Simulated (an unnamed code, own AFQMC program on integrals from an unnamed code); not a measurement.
# FeNH (singlet): AFQMC on the coupled-cluster ladder, def2-SVP

How near does AFQMC come to the top of the ladder for FeNH (singlet)?

Computed with the unnamed code, Gaussian basis, and an in-house AFQMC program on its integrals; all values are calculated. Level: def2-SVP, frozen cores.

The runs, in order: PBE (unrestricted); r2SCAN (unrestricted); PBE0 (unrestricted); B3LYP (unrestricted); wB97M-V (unrestricted); B2PLYP (unrestricted); CCSD(T) on RHF; CCSDT(Q) on RHF; CCSD(T) on RHF; MP2 on RHF; Phaseless AFQMC, CISD trial on RHF; Free-projection AFQMC, CISD trial on RHF; UHF; CCSD(T) on UHF; Phaseless AFQMC, CISD trial on UHF; Phaseless AFQMC, single-determinant trial on UHF.

3 further runs of the same task are left out: 3 that didn't finish.

## 1. What is computed

The geometry is a PBE0/def2-TZVP stationary point (not a proven minimum).

3 atoms, charge 0, spin multiplicity 1.

Atoms are counted from 1 here; the program's logs count them from 0.

Bond lengths: Fe1–N2 1.554 Å, N2–H3 1.019 Å. Angles: Fe1–N2–H3 180.0°.

## 2. PBE (unrestricted)

in.yaml

```yaml
crystal:
  periodic: [false, false, false]
  atoms:
    - {symbol: Fe, position_ang: [0.000000, 0.000000, 1.375554]}
    - {symbol: N, position_ang: [0.000000, 0.000000, -0.178178]}
    - {symbol: H, position_ang: [0.000000, 0.000000, -1.197376]}
basis:
  gaussian: {orbitals: def2-SVP}
magnetization: {spin_polarized: true, initial_magnetization: 0}
hamiltonian: {xc: {name: PBE}}
output: {orbitals: {seedname: orbitals}}
```

Launch:

```bash
$ dft run in.yaml --threads 1 --pin off --events-out ev --progress --plain --max-ram 1843MiB
```

The log of the run:

```text
Functional definition: PBE
  name "PBE"
  cite "Perdew, Burke & Ernzerhof, Phys. Rev. Lett. 77, 3865 (1996) doi:10.1103/PhysRevLett.77.3865"
  parent pbe
  parameter kappa = 0.804
  parameter beta = 0.06672455060314922
  exchange = pbe_x(kappa = kappa, mu = beta*pi^2/3)
  correlation = pbe_c(beta = beta)
610 factors; their error is unknown
mean field evaluation 1: about -35866.7572 eV, gradient 4.6e1 eV
mean field evaluation 2: about -35725.4985 eV, gradient 1.6e2 eV
mean field evaluation 4: about -35862.7508 eV, gradient 6.6e1 eV
mean field evaluation 8: about -35875.5026 eV, gradient 4.1e-2 eV
mean field evaluation 16: about -35876.4076 eV, gradient 6.3e-1 eV
mean field evaluation 32: about -35839.9375 eV, gradient 1.2e2 eV
mean field evaluation 64: about -35876.1002 eV, gradient 1.0e0 eV
mean field evaluation 96: about -35854.6181 eV, gradient 5.0e1 eV
mean field evaluation 128: about -35870.4231 eV, gradient 4.1e-2 eV
mean field evaluation 160: about -35872.9615 eV, gradient 1.5e0 eV
mean field evaluation 192: about -35872.8875 eV, gradient 2.2e1 eV
mean field evaluation 224: about -35875.5014 eV, gradient 3.5e0 eV
mean field evaluation 256: about -35875.7463 eV, gradient 2.3e0 eV
mean field -35876.42723112 eV, -1318.4343828280 hartree, gradient 2.9e-6 eV, S^2 1.407562; 20 other end points of the search recorded, 0 dependent functions left out
reference -35876.42727171 eV, -1318.4343843196 hartree; 17, 17 occupied and 33, 33 virtual orbitals, 610 factors
Total energy: -35876.42727171 eV, -1318.4343843196 hartree
```

It took 19 s on 1 thread of Arm Neoverse V2, shared host.

From the report: ⟨S²⟩ of the determinant 1.408 (pure singlet: 0.00). The determinant is far from a pure spin state, so its energy mixes those of several spin states (harmless only where they are near-degenerate, as at dissociation).

## 3. r2SCAN (unrestricted)

Changes to in.yaml since step 2:

```diff
@@ -9,3 +9,2 @@
 magnetization: {spin_polarized: true, initial_magnetization: 0}
-hamiltonian: {xc: {name: PBE}}
-output: {orbitals: {seedname: orbitals}}
+hamiltonian: {xc: {name: r2SCAN}}
```

Same command.

The log of the run, shortened:

```text
Functional definition: r2SCAN
  name "r2SCAN"
  cite "Furness, Kaplan, Ning, Perdew & Sun, J. Phys. Chem. Lett. 11, 8208 (2020) doi:10.1021/acs.jpclett.0c02405"
  cite "Furness, Kaplan, Ning, Perdew & Sun, J. Phys. Chem. Lett. 11, 9248 (2020) doi:10.1021/acs.jpclett.0c03077"
  parent r2scan
[...]
610 factors; their error is unknown
[...]
mean field -35882.92412468 eV, -1318.6731392625 hartree, gradient 2.9e-6 eV, S^2 1.533227; 22 other end points of the search recorded, 0 dependent functions left out
reference -35882.92414986 eV, -1318.6731401879 hartree; 17, 17 occupied and 33, 33 virtual orbitals, 610 factors
Total energy: -35882.92414986 eV, -1318.6731401879 hartree
```

Wall time 55 s (1 thread of Arm Neoverse V2, shared host).

From the report: ⟨S²⟩ of the determinant 1.533 (pure singlet: 0.00). The determinant is far from a pure spin state, so its energy mixes those of several spin states (harmless only where they are near-degenerate, as at dissociation).

## 4. PBE0 (unrestricted)

Changes to in.yaml since step 3:

```diff
@@ -9,2 +9,3 @@
 magnetization: {spin_polarized: true, initial_magnetization: 0}
-hamiltonian: {xc: {name: r2SCAN}}
+hamiltonian: {xc: {name: PBE0}}
+output: {orbitals: {seedname: orbitals}}
```

Launched as before.

The log of the run, shortened:

```text
Functional definition: PBE0
  name "PBE0"
  cite "Adamo & Barone, J. Chem. Phys. 110, 6158 (1999) doi:10.1063/1.478522"
  cite "Perdew, Burke & Ernzerhof, Phys. Rev. Lett. 77, 3865 (1996) doi:10.1103/PhysRevLett.77.3865"
  parent pbe
[...]
530 factors; integrals over basis functions are off by at most 7.6e-4 eV
[...]
mean field -35875.66979879 eV, -1318.4065477030 hartree, gradient 1.6e-5 eV, S^2 1.712175; 19 other end points of the search recorded, 0 dependent functions left out
reference -35875.66983403 eV, -1318.4065489981 hartree; 17, 17 occupied and 33, 33 virtual orbitals, 530 factors
Total energy: -35875.66983403 eV, -1318.4065489981 hartree
```

It took 28 s on 1 thread of Arm Neoverse V2, shared host.

From the report: ⟨S²⟩ of the determinant 1.712 (pure singlet: 0.00). The determinant is far from a pure spin state, so its energy mixes those of several spin states (harmless only where they are near-degenerate, as at dissociation).

## 5. B3LYP (unrestricted)

Changes to in.yaml since step 4:

```diff
@@ -9,3 +9,2 @@
 magnetization: {spin_polarized: true, initial_magnetization: 0}
-hamiltonian: {xc: {name: PBE0}}
-output: {orbitals: {seedname: orbitals}}
+hamiltonian: {xc: {name: B3LYP}}
```

The command is unchanged.

The log of the run, shortened:

```text
Functional definition: B3LYP
  name "B3LYP"
  cite "Stephens, Devlin, Chabalowski & Frisch, J. Phys. Chem. 98, 11623 (1994) doi:10.1021/j100096a001"
  cite "Becke, Phys. Rev. A 38, 3098 (1988) doi:10.1103/PhysRevA.38.3098"
  cite "Lee, Yang & Parr, Phys. Rev. B 37, 785 (1988) doi:10.1103/PhysRevB.37.785"
  cite "Vosko, Wilk & Nusair, Can. J. Phys. 58, 1200 (1980) doi:10.1139/p80-159"
[...]
530 factors; integrals over basis functions are off by at most 7.6e-4 eV
[...]
mean field -35884.70500269 eV, -1318.7385853221 hartree, gradient 1.3e-5 eV, S^2 1.586100; 15 other end points of the search recorded, 0 dependent functions left out
reference -35884.70520021 eV, -1318.7385925809 hartree; 17, 17 occupied and 33, 33 virtual orbitals, 530 factors
Total energy: -35884.70520021 eV, -1318.7385925809 hartree
```

Wall time 23 s (1 thread of Arm Neoverse V2, shared host).

From the report: ⟨S²⟩ of the determinant 1.586 (pure singlet: 0.00). The determinant is far from a pure spin state, so its energy mixes those of several spin states (harmless only where they are near-degenerate, as at dissociation).

## 6. wB97M-V (unrestricted)

Changes to in.yaml since step 5:

```diff
@@ -9,2 +9,3 @@
 magnetization: {spin_polarized: true, initial_magnetization: 0}
-hamiltonian: {xc: {name: B3LYP}}
+hamiltonian: {xc: {name: wB97M-V}}
+output: {orbitals: {seedname: orbitals}}
```

Same command.

The log of the run, shortened:

```text
Functional definition: wB97M-V
  name "wB97M-V"
  cite "Mardirossian & Head-Gordon, J. Chem. Phys. 144, 214110 (2016) doi:10.1063/1.4952647"
  cite "Becke, J. Chem. Phys. 107, 8554 (1997) doi:10.1063/1.475007"
  cite "Vydrov & Van Voorhis, J. Chem. Phys. 133, 244103 (2010) doi:10.1063/1.3521275"
  # Of w^i u^j: cxij and so on, Table III.
[...]
  gx(w, u) = 1 - cx + cx01*u + cx10*w
  gss(w, u) = css00 + css04*u^4 + css10*w + css20*w^2 + css43*w^4*u^3
  gos(w, u) = cos00 + cos10*w + (cos20 + cos21*u)*w^2 + (cos60 + cos61*u)*w^6
[...]
      + integral(e_c_pw_mod_opposite_spin*gos(b97_w_opposite, b97_u_opposite)) + vv10(b, c)
530 factors; integrals over basis functions are off by at most 7.6e-4 eV
97 factors; integrals over basis functions are off by at most 3.2e-4 eV
[...]
mean field -35880.82461342 eV, -1318.5959836468 hartree, gradient 8.0e-6 eV, S^2 1.528193; 20 other end points of the search recorded, 0 dependent functions left out
reference -35880.82466142 eV, -1318.5959854108 hartree; 17, 17 occupied and 33, 33 virtual orbitals, 530 factors
Total energy: -35880.82466142 eV, -1318.5959854108 hartree
```

It took 88 s on 1 thread of Arm Neoverse V2, shared host.

From the report: ⟨S²⟩ of the determinant 1.528 (pure singlet: 0.00). The determinant is far from a pure spin state, so its energy mixes those of several spin states (harmless only where they are near-degenerate, as at dissociation).

## 7. B2PLYP (unrestricted)

Changes to in.yaml since step 6:

```diff
@@ -9,3 +9,3 @@
 magnetization: {spin_polarized: true, initial_magnetization: 0}
-hamiltonian: {xc: {name: wB97M-V}}
-output: {orbitals: {seedname: orbitals}}
+hamiltonian: {xc: {name: B2PLYP}}
+correlation: {electrons: outside_noble_gas}
```

Launched as before.

The log of the run, shortened:

```text
Functional definition: B2PLYP
  name "B2PLYP"
  cite "Grimme, J. Chem. Phys. 124, 034108 (2006) doi:10.1063/1.2148954"
  cite "Becke, Phys. Rev. A 38, 3098 (1988) doi:10.1103/PhysRevA.38.3098"
  cite "Lee, Yang & Parr, Phys. Rev. B 37, 785 (1988) doi:10.1103/PhysRevB.37.785"
[...]
530 factors; integrals over basis functions are off by at most 7.6e-4 eV
[...]
mean field -35869.99282118 eV, -1318.1979226241 hartree, gradient 2.9e-6 eV, S^2 2.369086; 23 other end points of the search recorded, 0 dependent functions left out
10 core orbitals not correlated: weight in the atoms' cores, before any rotation towards them, 0.998 or more for the frozen orbitals, at most 0.001 for the correlated occupied ones
reference -35869.99294429 eV, -1318.1979271483 hartree; 7, 7 occupied and 33, 33 virtual orbitals, 530 factors
second order -12.17779388 eV of doubles, -0.00000000 eV of singles
Total energy: -35873.28094864 eV, -1318.3187590794 hartree
```

Run time: 53 s. Hardware: 1 thread of Arm Neoverse V2, shared host.

From the report: ⟨S²⟩ of the determinant 2.369 (pure singlet: 0.00). The determinant is far from a pure spin state, so its energy mixes those of several spin states (harmless only where they are near-degenerate, as at dissociation).

## 8. CCSD(T) on RHF

Changes to in.yaml since step 7:

```diff
@@ -8,4 +8,3 @@
   gaussian: {orbitals: def2-SVP}
-magnetization: {spin_polarized: true, initial_magnetization: 0}
-hamiltonian: {xc: {name: B2PLYP}}
-correlation: {electrons: outside_noble_gas}
+magnetization: {spin_polarized: false}
+correlation: {method: ccsd_t, electrons: outside_noble_gas, hamiltonian_folder: ham}
```

Same command.

The log of the run, shortened:

```text
Functional definition: HF
  name "HF"
  cite "Fock, Z. Phys. 61, 126 (1930) doi:10.1007/BF01340294"
  parent pbe
[...]
530 factors; integrals over basis functions are off by at most 7.6e-4 eV
[...]
mean field -35835.26196511 eV, -1316.9215872047 hartree, gradient 2.6e-6 eV, S^2 0.000000; 12 other end points of the search recorded, 0 dependent functions left out; unrestricted orbitals would lower it
[...]
determinant -35835.26196511 eV, -1316.9215872047 hartree, with singles and doubles -35847.02637536 eV, -1317.3539213072 hartree
determinant -35834.91310674 eV, -1316.9087668961 hartree, with singles and doubles -35846.94282747 eV, -1317.3508509791 hartree
determinant -35834.72635137 eV, -1316.9019037629 hartree, with singles and doubles -35845.92343603 eV, -1317.3133890344 hartree
determinant -35833.73563855 eV, -1316.8654957385 hartree, with singles and doubles -35845.72003730 eV, -1317.3059142692 hartree
[...]
determinant -35835.26196511 eV, -1316.9215872047 hartree, with singles and doubles -35847.15729047 eV, -1317.3587323489 hartree
determinant -35834.91310674 eV, -1316.9087668961 hartree, with singles and doubles -35847.08509046 eV, -1317.3560790475 hartree
[...]
unrestricted determinant -35838.67628465 eV, -1317.0470611335 hartree, S^2 2.7759
10 core orbitals not correlated: weight in the atoms' cores, before any rotation towards them, 0.999 or more for the frozen orbitals, at most 0.000 for the correlated occupied ones
reference -35835.26196511 eV, -1316.9215872047 hartree; 7, 7 occupied and 33, 33 virtual orbitals, 530 factors
second order -10.86218525 eV of doubles, -0.00000000 eV of singles
cycle   1  -11.89532404 eV  change    1.3e-6 eV  update   3.9e-6
perturbative correction -1.23574593 eV, -0.0454128251 hartree
WARN: the results are in doubt because among natural orbitals full CI differs from the method by -0.219 eV
Total energy: -35848.39303507 eV, -1317.4041451252 hartree
In doubt: among natural orbitals full CI differs from the method by -0.219 eV
```

Run time: 19 s. Hardware: 1 thread of Arm Neoverse V2, shared host.

From the report: correlation -13.1311 eV; T1 0.154; largest double amplitude 0.10. The program marks this result as in doubt; its last lines say why.

This run also writes the integrals to the folder ham.

## 9. CCSDT(Q) on RHF

Changes to in.yaml since step 8:

```diff
@@ -9,2 +9,2 @@
 magnetization: {spin_polarized: false}
-correlation: {method: ccsd_t, electrons: outside_noble_gas, hamiltonian_folder: ham}
+correlation: {method: ccsdt_q, electrons: outside_noble_gas}
```

Same command.

The log of the run, shortened:

```text
Functional definition: HF
  name "HF"
  cite "Fock, Z. Phys. 61, 126 (1930) doi:10.1007/BF01340294"
  parent pbe
[...]
901 factors; integrals over basis functions are off by at most 1.8e-7 eV
[...]
mean field -35835.26208589 eV, -1316.9215916433 hartree, gradient 2.2e-6 eV, S^2 0.000000; 12 other end points of the search recorded, 0 dependent functions left out; unrestricted orbitals would lower it
[...]
determinant -35835.26208589 eV, -1316.9215916433 hartree, with singles and doubles -35847.02651801 eV, -1317.3539265497 hartree
determinant -35834.91325464 eV, -1316.9087723313 hartree, with singles and doubles -35846.94298536 eV, -1317.3508567814 hartree
determinant -35834.72646769 eV, -1316.9019080378 hartree, with singles and doubles -35845.92357692 eV, -1317.3133942121 hartree
determinant -35833.73573754 eV, -1316.8654993762 hartree, with singles and doubles -35845.72016701 eV, -1317.3059190358 hartree
[...]
determinant -35835.26208589 eV, -1316.9215916433 hartree, with singles and doubles -35847.15744360 eV, -1317.3587379763 hartree
determinant -35834.91325464 eV, -1316.9087723313 hartree, with singles and doubles -35847.08525599 eV, -1317.3560851305 hartree
[...]
unrestricted determinant -35838.67641643 eV, -1317.0470659763 hartree, S^2 2.7759
10 core orbitals not correlated: weight in the atoms' cores, before any rotation towards them, 0.999 or more for the frozen orbitals, at most 0.000 for the correlated occupied ones
reference -35835.26208589 eV, -1316.9215916433 hartree; 7, 7 occupied and 33, 33 virtual orbitals, 901 factors
second order -10.86222799 eV of doubles, -0.00000000 eV of singles
cycle   1  -9.67769621 eV  change     1.2e0 eV  update   3.1e-1
[...]
cycle  52  -13.08784036 eV  change    8.0e-7 eV  update   9.4e-7
perturbative correction -0.57270565 eV, -0.0210465444 hartree
WARN: the results are in doubt because among natural orbitals full CI differs from the method by +0.239 eV
Total energy: -35848.92263190 eV, -1317.4236074497 hartree
In doubt: among natural orbitals full CI differs from the method by +0.239 eV
```

It took 43 s on 1 thread of Arm Neoverse V2, shared host; peak memory 0.25 GiB.

From the report: correlation -13.6605 eV; T1 0.165; largest double amplitude 0.17. The program marks this result as in doubt; its last lines say why.

## 10. CCSD(T) on RHF

Changes to in.yaml since step 9:

```diff
@@ -7,4 +7,4 @@
 basis:
-  gaussian: {orbitals: def2-SVP}
+  gaussian: {orbitals: def2-TZVPP}
 magnetization: {spin_polarized: false}
-correlation: {method: ccsdt_q, electrons: outside_noble_gas}
+correlation: {method: ccsd_t, electrons: outside_noble_gas}
```

Launched as before.

The log of the run, shortened:

```text
Functional definition: HF
  name "HF"
  cite "Fock, Z. Phys. 61, 126 (1930) doi:10.1007/BF01340294"
  parent pbe
[...]
731 factors; integrals over basis functions are off by at most 1.3e-3 eV
[...]
mean field -35842.18780494 eV, -1317.1761071239 hartree, gradient 2.3e-6 eV, S^2 0.000000; 10 other end points of the search recorded, 0 dependent functions left out; unrestricted orbitals would lower it
[...]
determinant -35842.18780494 eV, -1317.1761071239 hartree, with singles and doubles -35857.21594676 eV, -1317.7283811497 hartree
determinant -35841.90408993 eV, -1317.1656807898 hartree, with singles and doubles -35857.28326791 eV, -1317.7308551561 hartree
determinant -35841.69075756 eV, -1317.1578409697 hartree, with singles and doubles -35856.09257521 eV, -1317.6870980066 hartree
determinant -35840.57924838 eV, -1317.1169937609 hartree, with singles and doubles -35855.69846591 eV, -1317.6726147569 hartree
determinant -35840.56817051 eV, -1317.1165866568 hartree, with singles and doubles -35853.62028552 eV, -1317.5962430362 hartree
determinant -35842.18780494 eV, -1317.1761071239 hartree, with singles and doubles -35857.31293047 eV, -1317.7319452351 hartree
determinant -35841.90408993 eV, -1317.1656807898 hartree, with singles and doubles -35857.30693628 eV, -1317.7317249527 hartree
[...]
unrestricted determinant -35845.42734121 eV, -1317.2951578862 hartree, S^2 2.7978
10 core orbitals not correlated: weight in the atoms' cores, before any rotation towards them, 0.998 or more for the frozen orbitals, at most 0.000 for the correlated occupied ones
reference -35841.90408993 eV, -1317.1656807898 hartree; 7, 7 occupied and 92, 92 virtual orbitals, 731 factors
second order -15.14976708 eV of doubles, -0.00000000 eV of singles
cycle   1  -15.40284212 eV  change    4.2e-6 eV  update   4.3e-6
perturbative correction -1.48331093 eV, -0.0545106714 hartree
Total energy: -35858.79024298 eV, -1317.7862354687 hartree
```

Wall time 86 s (1 thread of Arm Neoverse V2, shared host); peak memory 0.4 GiB.

From the report: correlation -16.8862 eV; T1 0.120; largest double amplitude 0.10.

## 11. MP2 on RHF

Changes to in.yaml since step 10:

```diff
@@ -7,4 +7,4 @@
 basis:
-  gaussian: {orbitals: def2-TZVPP}
+  gaussian: {orbitals: "def2-QZVPP.json"}
 magnetization: {spin_polarized: false}
-correlation: {method: ccsd_t, electrons: outside_noble_gas}
+correlation: {method: mp2, electrons: outside_noble_gas}
```

The command is unchanged.

The log of the run, shortened:

```text
Functional definition: HF
  name "HF"
  cite "Fock, Z. Phys. 61, 126 (1930) doi:10.1007/BF01340294"
  parent pbe
[...]
1227 factors; integrals over basis functions are off by at most 1.2e-3 eV
[...]
mean field -35843.00394929 eV, -1317.2060998756 hartree, gradient 2.1e-6 eV, S^2 0.000000; 8 other end points of the search recorded, 0 dependent functions left out; unrestricted orbitals would lower it
unrestricted determinant -35845.73641756 eV, -1317.3065162324 hartree, S^2 2.7532
10 core orbitals not correlated: weight in the atoms' cores, before any rotation towards them, 0.999 or more for the frozen orbitals, at most 0.000 for the correlated occupied ones
reference -35843.00394929 eV, -1317.2060998756 hartree; 7, 7 occupied and 170, 170 virtual orbitals, 1227 factors
second order -15.44645946 eV of doubles, -0.00000000 eV of singles
Total energy: -35858.45040875 eV, -1317.7737467909 hartree
```

It took 50 s on 1 thread of Arm Neoverse V2, shared host; peak memory 0.42 GiB.

[end of part 1 of 2]
